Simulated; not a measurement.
# BN: how settings move the results, part 3 of 4

This session on BN sets out to relax the cell with several choices of k mesh.

DFT PBE, scalar-relativistic, plane waves, PAW.

## 5. Relaxation, k mesh: 6×6×6

input.yaml reads:

```yaml
crystal:
  lattice:
    - [0.0, 3.49531583, 2.16609124]
    - [1.2516321, 0.0, 2.16609124]
    - [1.2516321, 3.49531583, 0.0]
  atoms:
    - { symbol: B, position: [4.865e-05, 4.865e-05, 0.99995135] }
    - { symbol: "N", position: [0.66665134, 0.66665134, 0.33334866] }
basis:
  ecutwfc: 420
kpoints:
  mp_grid: { grid: [6, 6, 6] }
hamiltonian:
  xc: pbe
scf:
  occupations: { method: gaussian, width: 0.02 }
output:
  forces: true
  stress: true
  eigenvalues: true
relax:
  adjacent_minimum: "off"
  f_tol: 0.01
  max_steps: 60
  cell: { stress_tol: 0.05 }
```

Started as:

```
dft run input.yaml --threads 1 --pin off --max-ram 2560MiB --backend cpu --events-out ev --progress --plain --runs-dir out
```

Standard output:

```text
Warning: RAYON_NUM_THREADS=1 ignored (pool sized by the plan → 1); use --threads N
Engine: dft, x86_64-unknown-linux-gnu
Pseudopotentials: kind: paw
Pseudopotential: B, paw, valence charge 3, recommended cutoff 420 eV (normal), B.paw
Pseudopotential: N, paw, valence charge 5, recommended cutoff 420 eV (normal), N.paw
Functional definition: PBE
  parameter kappa = 0.804
  parameter beta = 0.06672455060314922
  exchange = pbe_x(kappa = kappa, mu = beta*pi^2/3)
  correlation = pbe_c(beta = beta)
Crystal: 2 atoms, lattice volume = 18.953 Å³
Basis set: ecut = 420 eV, 365 PW (Γ), exchange–correlation on 60×36×50 points (8 copies of the dense FFT grid, shifted against one another)
Bands: 8, of which v1, the nominal top of the filled ones, is band 4 counted from 1 (3 counted from 0)
Symmetry: 4 space group operations
Space group: Fmm2 (ITA 42), of the structure as read, at distance tolerance 2.7e-5 Å
k-points: 46 of 216 (time reversal used)
Non-local potential: B, projectors of the file, l = 0: 2, l = 1: 2, l = 2: 1
Non-local potential: N, projectors of the file, l = 0: 2, l = 1: 2, l = 2: 1
PAW form: soft (Blöchl's): semilocal exchange-correlation on the pseudo side does not see the compensation charge
PAW one-centre angular grid: B, 110 points (default); XC on 64 Gauss nodes
PAW one-centre angular grid: N, 110 points (default); XC on 64 Gauss nodes
Initial density: superposition of atomic densities (neutral atoms: chi_scale 0, normalization atom), corrected by the library's trained network
Initial wavefunctions: pseudopotential atomic-orbital guess
Functional: x = pbe(κ = 0.804, μ = 0.2195149727645171), c = pbe(β = 0.06672455060314922)
SCF iter   1: F=—  HF=-542.412598 eV  |F-HF|=—  |Δ(HF+E_count)|=         —  Δρ=1.83e-3  dr2=2.57e-4  ethr=1.77e-3  ⟨swp⟩=4.9  Hψ=2500  notcnv=0
preconditioner: auto → none  [insulator: Δε(μ)=3.837 eV  Ē_g=18.471 eV  σ=0.020 eV  W_gap=1.00  n_scr=2 (ndim 8)  ℏωp=24.1 eV  f_vac=0.044  D(μ)=0.00/eV (n_scr^D=0)  ε∞_Penn≈2.7]
SCF iter   2: F=—  HF=-542.413532 eV  |F-HF|=—  |Δ(HF+E_count)|=   9.34e-4  Δρ=9.19e-4  dr2=4.09e-5  ethr=3.21e-6  ⟨swp⟩=2.0  Hψ=1103  notcnv=0
SCF iter   3: F=—  HF=-542.413675 eV  |F-HF|=—  |Δ(HF+E_count)|=   1.43e-4  Δρ=4.94e-4  dr2=7.99e-6  ethr=5.12e-7  ⟨swp⟩=2.3  Hψ=535  notcnv=0
SCF iter   4: F=—  HF=-542.413741 eV  |F-HF|=—  |Δ(HF+E_count)|=   6.58e-5  Δρ=1.42e-4  dr2=6.82e-7  ethr=9.99e-8  ⟨swp⟩=2.1  Hψ=524  notcnv=0
iter 5 did not close the SCF: its close was put off for the readings that it lacked (scf_convergence_deferred on its scf_iter line)
SCF iter   5: F=-542.413749 eV  HF=-542.413749 eV  |F-HF|=3.05e-7  |Δ(HF+E_count)|=   7.78e-6  Δρ=3.19e-5  dr2=6.32e-8  ethr=8.53e-9  ⟨swp⟩=2.1  Hψ=544  notcnv=0
SCF iter   6: F=-542.413749 eV  HF=-542.413749 eV  |F-HF|=6.76e-9  |Δ(HF+E_count)|=   3.21e-7  Δρ=3.96e-6  dr2=6.35e-10  ethr=7.90e-10  ⟨swp⟩=2.2  Hψ=1290  notcnv=0
SCF 1 converged in 6 iterations: F = -542.413749 eV  dr2 = 6.35e-10
relax step   1: F+E_penalty+E_count = -542.41374898 eV  Δ(F+E_penalty+E_count) = +0.000e0 eV  max|allowed force component| = 9.085e-3 eV/Å  Δτ_max = 0.0000 Å  P = +3.216 GPa  Ω = 18.953 Å³  (6 SCF iters, dr2 threshold 1.00e-7 eV, accepted)
Crystal: 2 atoms, lattice volume = 19.599 Å³
Basis set: ecut = 420 eV, 387 PW (Γ), exchange–correlation on 60×36×50 points (8 copies of the dense FFT grid, shifted against one another)
Initial density: handed on by an earlier stage of this run
Initial wavefunctions: those handed on with the density
iter 1 solved again at ethr=8.23e-5 eV; its pass at ethr=3.10e-3 eV (dr2=6.59e-3 eV) is discarded
SCF iter   1: F=—  HF=-542.418694 eV  |F-HF|=—  |Δ(HF+E_count)|=         —  Δρ=4.56e-3  dr2=6.26e-3  ethr=8.23e-5  ⟨swp⟩=1.1  Hψ=3361  notcnv=0
preconditioner: auto → none  [insulator: Δε(μ)=3.916 eV  Ē_g=18.289 eV  σ=0.020 eV  W_gap=1.00  n_scr=2 (ndim 8)  ℏωp=23.7 eV  f_vac=0.108  D(μ)=0.00/eV (n_scr^D=0)  ε∞_Penn≈2.7]
SCF iter   2: F=—  HF=-542.417178 eV  |F-HF|=—  |Δ(HF+E_count)|=   1.52e-3  Δρ=2.28e-3  dr2=7.45e-4  ethr=7.82e-5  ⟨swp⟩=2.7  Hψ=713  notcnv=0
SCF iter   3: F=—  HF=-542.417114 eV  |F-HF|=—  |Δ(HF+E_count)|=   6.46e-5  Δρ=7.05e-4  dr2=1.12e-4  ethr=9.31e-6  ⟨swp⟩=2.2  Hψ=704  notcnv=0
SCF iter   4: F=—  HF=-542.417141 eV  |F-HF|=—  |Δ(HF+E_count)|=   2.74e-5  Δρ=2.05e-4  dr2=3.80e-6  ethr=1.40e-6  ⟨swp⟩=2.9  Hψ=563  notcnv=0
SCF iter   5: F=-542.417146 eV  HF=-542.417146 eV  |F-HF|=2.61e-9  |Δ(HF+E_count)|=   4.46e-6  Δρ=8.91e-6  dr2=1.09e-8  ethr=2.50e-9  ⟨swp⟩=4.1  Hψ=2070  notcnv=0
SCF 2 converged in 5 iterations: F = -542.417146 eV  dr2 = 1.09e-8
relax step   2: F+E_penalty+E_count = -542.41714575 eV  Δ(F+E_penalty+E_count) = -3.397e-3 eV  max|allowed force component| = 3.220e-3 eV/Å  Δτ_max = 0.0000 Å  P = +1.127 GPa  Ω = 19.599 Å³  energy of the carried Pulay correction = -2.477e-3 eV  (5 SCF iters, dr2 threshold 2.00e-7 eV, accepted)
Crystal: 2 atoms, lattice volume = 20.096 Å³
iter 1 solved again at ethr=4.27e-5 eV; its pass at ethr=3.10e-3 eV (dr2=3.42e-3 eV) is discarded
SCF iter   1: F=—  HF=-542.417346 eV  |F-HF|=—  |Δ(HF+E_count)|=         —  Δρ=3.22e-3  dr2=3.28e-3  ethr=4.27e-5  ⟨swp⟩=1.4  Hψ=3357  notcnv=0
preconditioner: auto → none  [insulator: Δε(μ)=3.997 eV  Ē_g=18.201 eV  σ=0.020 eV  W_gap=1.00  n_scr=2 (ndim 8)  ℏωp=23.4 eV  f_vac=0.131  D(μ)=0.00/eV (n_scr^D=0)  ε∞_Penn≈2.7]
SCF iter   2: F=—  HF=-542.416585 eV  |F-HF|=—  |Δ(HF+E_count)|=   7.61e-4  Δρ=1.65e-3  dr2=4.02e-4  ethr=4.10e-5  ⟨swp⟩=2.7  Hψ=712  notcnv=0
SCF iter   3: F=—  HF=-542.416560 eV  |F-HF|=—  |Δ(HF+E_count)|=   2.48e-5  Δρ=5.20e-4  dr2=6.19e-5  ethr=5.02e-6  ⟨swp⟩=2.2  Hψ=636  notcnv=0
SCF iter   4: F=—  HF=-542.416577 eV  |F-HF|=—  |Δ(HF+E_count)|=   1.69e-5  Δρ=1.50e-4  dr2=2.13e-6  ethr=7.73e-7  ⟨swp⟩=2.9  Hψ=563  notcnv=0
SCF iter   5: F=-542.416579 eV  HF=-542.416579 eV  |F-HF|=1.49e-9  |Δ(HF+E_count)|=   2.49e-6  Δρ=8.56e-6  dr2=1.03e-8  ethr=2.50e-9  ⟨swp⟩=6.7  Hψ=1977  notcnv=0
SCF 3 converged in 5 iterations: F = -542.416579 eV  dr2 = 1.03e-8
relax step   3: F+E_penalty+E_count = -542.41657925 eV  Δ(F+E_penalty+E_count) = +5.665e-4 eV  max|allowed force component| = 9.205e-4 eV/Å  Δτ_max = 0.0000 Å  P = -0.084 GPa  Ω = 20.096 Å³  energy of the carried Pulay correction = -4.348e-3 eV  (5 SCF iters, dr2 threshold 2.00e-7 eV, accepted)
[... from here on, the SCF cycles and remarks between the steps are left out ...]
relax step   4: F+E_penalty+E_count = -542.41656663 eV  Δ(F+E_penalty+E_count) = +1.262e-5 eV  max|allowed force component| = 5.740e-4 eV/Å  Δτ_max = 0.0000 Å  P = -0.020 GPa  Ω = 20.099 Å³  energy of the carried Pulay correction = -4.364e-3 eV  (2 SCF iters, dr2 threshold 5.40e-8 eV, accepted)
relax step   5: F+E_penalty+E_count = -542.42353609 eV  Δ(F+E_penalty+E_count) = -6.969e-3 eV  max|allowed force component| = 4.389e-4 eV/Å  Δτ_max = 0.0000 Å  P = +0.451 GPa  Ω = 20.099 Å³  stress off target by 8.96e-1 GPa  SCF on the basis re-selected at this cell (its energy is not comparable with the rows above)  (6 SCF iters)
relax step   6: F+E_penalty+E_count = -542.42351057 eV  Δ(F+E_penalty+E_count) = +2.552e-5 eV  max|allowed force component| = 8.726e-4 eV/Å  Δτ_max = 0.0001 Å  P = +0.117 GPa  Ω = 20.613 Å³  energy of the carried Pulay correction = -2.085e-3 eV  (5 SCF iters, dr2 threshold 2.00e-7 eV, accepted)
relax step   7: F+E_penalty+E_count = -542.42207002 eV  Δ(F+E_penalty+E_count) = +1.441e-3 eV  max|allowed force component| = 1.490e-3 eV/Å  Δτ_max = 0.0000 Å  P = -0.013 GPa  Ω = 21.039 Å³  energy of the carried Pulay correction = -4.054e-3 eV  (5 SCF iters, dr2 threshold 2.00e-7 eV, accepted)
relax step   8: F+E_penalty+E_count = -542.42730373 eV  Δ(F+E_penalty+E_count) = -5.234e-3 eV  max|allowed force component| = 1.765e-3 eV/Å  Δτ_max = 0.0000 Å  P = +0.129 GPa  Ω = 21.039 Å³  stress off target by 4.42e-1 GPa  SCF on the basis re-selected at this cell (its energy is not comparable with the rows above)  (6 SCF iters)
relax step   9: F+E_penalty+E_count = -542.42648382 eV  Δ(F+E_penalty+E_count) = +8.199e-4 eV  max|allowed force component| = 1.402e-3 eV/Å  Δτ_max = 0.0000 Å  P = +0.060 GPa  Ω = 21.473 Å³  energy of the carried Pulay correction = -1.634e-3 eV  (5 SCF iters, dr2 threshold 2.00e-7 eV, accepted)
relax step  10: F+E_penalty+E_count = -542.42561084 eV  Δ(F+E_penalty+E_count) = +8.730e-4 eV  max|allowed force component| = 5.191e-4 eV/Å  Δτ_max = 0.0000 Å  P = -0.004 GPa  Ω = 21.709 Å³  energy of the carried Pulay correction = -2.614e-3 eV  (5 SCF iters, dr2 threshold 5.98e-8 eV, accepted)
relax step  11: F+E_penalty+E_count = -542.42889531 eV  Δ(F+E_penalty+E_count) = -3.284e-3 eV  max|allowed force component| = 4.090e-4 eV/Å  Δτ_max = 0.0000 Å  P = +0.063 GPa  Ω = 21.709 Å³  stress off target by 2.52e-1 GPa  SCF on the basis re-selected at this cell (its energy is not comparable with the rows above)  (5 SCF iters)
relax step  12: F+E_penalty+E_count = -542.42798608 eV  Δ(F+E_penalty+E_count) = +9.092e-4 eV  max|allowed force component| = 2.267e-4 eV/Å  Δτ_max = 0.0000 Å  P = +0.019 GPa  Ω = 22.065 Å³  energy of the carried Pulay correction = -1.264e-3 eV  (5 SCF iters, dr2 threshold 1.59e-7 eV, accepted)
relax step  13: F+E_penalty+E_count = -542.42755070 eV  Δ(F+E_penalty+E_count) = +4.354e-4 eV  max|allowed force component| = 2.544e-4 eV/Å  Δτ_max = 0.0000 Å  P = -0.000 GPa  Ω = 22.185 Å³  energy of the carried Pulay correction = -1.722e-3 eV  (5 SCF iters, dr2 threshold 1.01e-8 eV, accepted)
relax step  14: F+E_penalty+E_count = -542.42944948 eV  Δ(F+E_penalty+E_count) = -1.899e-3 eV  max|allowed force component| = 3.320e-4 eV/Å  Δτ_max = 0.0000 Å  P = +0.039 GPa  Ω = 22.185 Å³  stress off target by 1.56e-1 GPa  SCF on the basis re-selected at this cell (its energy is not comparable with the rows above)  (5 SCF iters)
relax step  15: F+E_penalty+E_count = -542.42865615 eV  Δ(F+E_penalty+E_count) = +7.933e-4 eV  max|allowed force component| = 2.335e-4 eV/Å  Δτ_max = 0.0000 Å  P = +0.008 GPa  Ω = 22.462 Å³  energy of the carried Pulay correction = -9.563e-4 eV  (5 SCF iters, dr2 threshold 6.12e-8 eV, accepted)
relax step  16: F+E_penalty+E_count = -542.42842715 eV  Δ(F+E_penalty+E_count) = +2.290e-4 eV  max|allowed force component| = 1.377e-4 eV/Å  Δτ_max = 0.0000 Å  P = -0.000 GPa  Ω = 22.527 Å³  energy of the carried Pulay correction = -1.191e-3 eV  (6 SCF iters, accepted)
relax step  17: F+E_penalty+E_count = -542.42972072 eV  Δ(F+E_penalty+E_count) = -1.294e-3 eV  max|allowed force component| = 1.194e-4 eV/Å  Δτ_max = 0.0000 Å  P = +0.025 GPa  Ω = 22.527 Å³  stress off target by 1.06e-1 GPa  SCF on the basis re-selected at this cell (its energy is not comparable with the rows above)  (5 SCF iters)
relax step  18: F+E_penalty+E_count = -542.42905091 eV  Δ(F+E_penalty+E_count) = +6.698e-4 eV  max|allowed force component| = 1.901e-4 eV/Å  Δτ_max = 0.0000 Å  P = +0.004 GPa  Ω = 22.748 Å³  energy of the carried Pulay correction = -7.542e-4 eV  (5 SCF iters, dr2 threshold 2.82e-8 eV, accepted)
relax step  19: F+E_penalty+E_count = -542.42893067 eV  Δ(F+E_penalty+E_count) = +1.202e-4 eV  max|allowed force component| = 1.581e-4 eV/Å  Δτ_max = 0.0000 Å  P = +0.000 GPa  Ω = 22.783 Å³  energy of the carried Pulay correction = -8.759e-4 eV  (6 SCF iters, accepted)
relax step  20: F+E_penalty+E_count = -542.42986403 eV  Δ(F+E_penalty+E_count) = -9.334e-4 eV  max|allowed force component| = 1.243e-4 eV/Å  Δτ_max = 0.0000 Å  P = +0.016 GPa  Ω = 22.783 Å³  stress off target by 7.08e-2 GPa  SCF on the basis re-selected at this cell (its energy is not comparable with the rows above)  (5 SCF iters)
relax step  21: F+E_penalty+E_count = -542.42934938 eV  Δ(F+E_penalty+E_count) = +5.147e-4 eV  max|allowed force component| = 4.999e-5 eV/Å  Δτ_max = 0.0000 Å  P = +0.001 GPa  Ω = 22.949 Å³  energy of the carried Pulay correction = -5.550e-4 eV  (5 SCF iters, dr2 threshold 1.25e-8 eV, accepted)
relax step  22: F+E_penalty+E_count = -542.42989613 eV  Δ(F+E_penalty+E_count) = -5.468e-4 eV  max|allowed force component| = 3.726e-5 eV/Å  Δτ_max = 0.0000 Å  P = +0.012 GPa  Ω = 22.949 Å³  stress off target by 5.40e-2 GPa  SCF on the basis re-selected at this cell (its energy is not comparable with the rows above)  (5 SCF iters)
relax step  23: F+E_penalty+E_count = -542.42945728 eV  Δ(F+E_penalty+E_count) = +4.388e-4 eV  max|allowed force component| = 7.037e-5 eV/Å  Δτ_max = 0.0000 Å  P = +0.001 GPa  Ω = 23.087 Å³  energy of the carried Pulay correction = -4.636e-4 eV  (5 SCF iters, dr2 threshold 7.29e-9 eV, accepted)
iter 1 solved again at ethr=7.43e-8 eV; its pass at ethr=3.10e-3 eV (dr2=5.94e-6 eV) is discarded
SCF iter   1: F=—  HF=-542.429993 eV  |F-HF|=—  |Δ(HF+E_count)|=         —  Δρ=4.88e-5  dr2=7.51e-8  ethr=7.43e-8  ⟨swp⟩=3.1  Hψ=3767  notcnv=0
preconditioner: auto → none  [insulator: Δε(μ)=4.337 eV  Ē_g=17.864 eV  σ=0.020 eV  W_gap=1.00  n_scr=2 (ndim 8)  ℏωp=21.9 eV  f_vac=0.238  D(μ)=0.00/eV (n_scr^D=0)  ε∞_Penn≈2.5]
SCF iter   2: F=—  HF=-542.429991 eV  |F-HF|=—  |Δ(HF+E_count)|=   2.05e-6  Δρ=2.38e-5  dr2=1.75e-8  ethr=9.38e-10  ⟨swp⟩=2.0  Hψ=539  notcnv=0
SCF iter   3: F=—  HF=-542.429991 eV  |F-HF|=—  |Δ(HF+E_count)|=   9.18e-8  Δρ=8.06e-6  dr2=4.70e-9  ethr=2.19e-10  ⟨swp⟩=2.1  Hψ=519  notcnv=0
SCF iter   4: F=—  HF=-542.429991 eV  |F-HF|=—  |Δ(HF+E_count)|=   7.74e-9  Δρ=9.36e-7  dr2=5.55e-11  ethr=5.87e-11  ⟨swp⟩=2.0  Hψ=543  notcnv=0
SCF iter   5: F=-542.429991 eV  HF=-542.429991 eV  |F-HF|=9.09e-13  |Δ(HF+E_count)|=  1.42e-10  Δρ=7.37e-8  dr2=1.09e-12  ethr=1.00e-12  ⟨swp⟩=5.6  Hψ=1343  notcnv=0
SCF 24 converged in 5 iterations: F = -542.429991 eV  dr2 = 1.09e-12
relax step  24: F+E_penalty+E_count = -542.42999130 eV  Δ(F+E_penalty+E_count) = -5.340e-4 eV  max|allowed force component| = 5.410e-5 eV/Å  Δτ_max = 0.0000 Å  P = +0.011 GPa  Ω = 23.087 Å³  stress off target by 4.48e-2 GPa  SCF on the basis re-selected at this cell (its energy is not comparable with the rows above)  (5 SCF iters)
basis re-selected at this cell: Δ(F+E_penalty+E_count) = -5.340e-4 eV, ΔP = +0.011 GPa vs the last step (what re-selecting the basis moved, of the pressure what is left beyond the Pulay correction that the steps carried, after the strain that the cell walked since its last selection, with what the two solves' SCF thresholds leave and, on support functions, any second-order correction that the steps lacked; it is no measure of the basis error at this ecutwfc). This SCF's stress stands 4.48e-2 GPa from its target on what of the cell is left free (relax.cell.stress_tol is 5.00e-2 GPa) and its largest allowed force component is 5.41e-5 eV/Å (relax.f_tol is 1.00e-2 eV/Å): within both
SCF converged after 5 iterations
Free energy (F): -542.429991 eV
Harris-Foulkes:  -542.429991 eV  (|F-HF|=9.09e-13)
Internal energy: -542.429991 eV  (E = F + TS)
E sigma→0 (E₀):  -542.429991 eV
Fermi energy:    4.652592 eV
--- Per-component energies (eV) ---
  E_band       = -37.265707
  E_kinetic    = 182.765878
  E_local      = -487.091805  (includes V_loc(G=0)·N_el)
  E_nonlocal   = 57.704425
  E_hartree    = 173.120677
  E_xc         = -92.002937
  E_vxc        = -114.111005  (∫ρ·V_xc dr)
  E_paw        = -206.757455  (= ΣΔE_a)
  E_vpaw       = -22.774634  (= ΣTr[D̂ρ^β])
  E_aug_tail   = 0.000100  (compensation charges beyond the density's cutoff)
  E_ewald      = -170.168875
  E_smearing   = -0.000000  (= −TS)
  E_closure    = -0.000000  (closes the sum)
  Σ components = -542.429991   (vs F -542.429991, Δ=0.00e0)
--- Forces (eV/Å), atoms counted from 1 ---
  atom   1  B     -0.00000000     0.00000000    -0.00005414
  atom   2  N      0.00000000    -0.00000000     0.00005405
  max |Σ_I F_I| component: 8.53e-8 eV/Å
--- Stress (GPa, compression-positive) ---
       -0.005401       0.000000      -0.000000
        0.000000       0.044800      -0.000000
       -0.000000      -0.000000      -0.005692
  P = ⅓ Tr σ = 0.0112 GPa (0.112 kbar)
--- Band table (eV; the first three rows and the last of 46) ---
  k-point 0: bands = ["-15.1747", "-2.4609", "1.1049", "1.1051", "6.8214", "13.9901", "14.0013", "14.7629"]
  k-point 1: bands = ["-14.6482", "-1.8108", "-0.8598", "0.2260", "7.8580", "13.2875", "13.6832", "16.1650"]
  k-point 2: bands = ["-13.2366", "-4.4014", "-1.1200", "-0.0120", "9.4350", "10.8654", "13.3171", "19.3626"]
  k-point 45: bands = ["-12.1087", "-6.4152", "-1.6692", "1.6877", "7.6378", "11.8890", "14.4191", "15.3770"]
--- Relaxed structure (16 steps of the walk, 16 accepted, 8 SCFs on fresh bases) ---
  F+E_penalty+E_count = -542.42999130 eV   max|allowed force component| = 5.410e-5 eV/Å   (the final SCF, on the basis selected at the relaxed cell)
  cell:  # Å, volume = 23.0874 Å³
    - [-4.143090237113439e-17, 4.224691063086822, 2.1753723819318327]
    - [1.2560793156861796, -1.4498447998328735e-17, 2.1753723819318327]
    - [1.2560793156861796, 4.224691063086822, -5.445719547289418e-19]
  atoms:
    - { symbol: B, position: [2.4708238444415086e-5, 2.470823844419304e-5, 0.9999752917615558] }
    - { symbol: N, position: [0.666675281761556, 0.6666752817615558, 0.3333247182384441] }
```

Run time: 19 s. Hardware: 1 thread of Intel Xeon 6975P-C (Granite Rapids), shared host; peak memory 0.35 GiB.

Step by step:

| step | energy from step 1 (eV/cell) | largest force component (eV/Å) | pressure (GPa) | volume (Å³) |
| --- | --- | --- | --- | --- |
| 1 | 0.0000 | 0.0091 | 3.22 | 18.95 |
| 2 | -0.0034 | 0.0032 | 1.13 | 19.60 |
| 3 | -0.0028 | 0.0009 | -0.08 | 20.10 |
| 4 | -0.0028 | 0.0006 | -0.02 | 20.10 |
| 5 | -0.0098 | 0.0004 | 0.45 | 20.10 |
| 6 | -0.0098 | 0.0009 | 0.12 | 20.61 |
| 7 | -0.0083 | 0.0015 | -0.01 | 21.04 |
| 8 | -0.0136 | 0.0018 | 0.13 | 21.04 |
| 9 | -0.0127 | 0.0014 | 0.06 | 21.47 |
| 10 | -0.0119 | 0.0005 | 0.00 | 21.71 |
| 11 | -0.0151 | 0.0004 | 0.06 | 21.71 |
| 12 | -0.0142 | 0.0002 | 0.02 | 22.06 |
| 13 | -0.0138 | 0.0003 | 0.00 | 22.18 |
| 14 | -0.0157 | 0.0003 | 0.04 | 22.18 |
| 15 | -0.0149 | 0.0002 | 0.01 | 22.46 |
| 16 | -0.0147 | 0.0001 | 0.00 | 22.53 |
| 17 | -0.0160 | 0.0001 | 0.03 | 22.53 |
| 18 | -0.0153 | 0.0002 | 0.00 | 22.75 |
| 19 | -0.0152 | 0.0002 | 0.00 | 22.78 |
| 20 | -0.0161 | 0.0001 | 0.02 | 22.78 |
| 21 | -0.0156 | 0.0001 | 0.00 | 22.95 |
| 22 | -0.0161 | 0.0000 | 0.01 | 22.95 |
| 23 | -0.0157 | 0.0001 | 0.00 | 23.09 |
| 24 | -0.0162 | 0.0001 | 0.01 | 23.09 |

Step 1 is the start. Steps 5, 8, 11, 14, 17, 20, 22, 24 each repeat the geometry before them on a plane-wave basis chosen anew, so the energy can jump there without any move. The walk judges its steps with a correction for the finite basis (Pulay term) that this column leaves out, so accepted steps can climb here and lower ones be refused.

Lengths and angles in the start's conventional setting:

|  | before | after | change |
| --- | --- | --- | --- |
| a (Å) | 2.503 | 2.512 | +0.4 % |
| b (Å) | 6.991 | 8.449 | +20.9 % |
| c (Å) | 4.332 | 4.351 | +0.4 % |
| volume (Å³/atom) | 9.48 | 11.54 | +21.8 % |
| shortest distance (Å) | 1.444 | 1.450 | +0.4 % |
| space group (0.01 Å) | Fmm2 | Fmm2 | same |

The end holds layers, chains or molecules that no bond joins, and this functional has no dispersion term, so the space between them comes out too large.

The run keeps the 4 symmetry operations of the start, so it could not have lowered the symmetry.

Read-out: -271.2150 eV/atom at zero smearing, volume 11.54 Å³/atom and a gap of 4.34 eV on the mesh.

(Continued in part 4 of 4.)
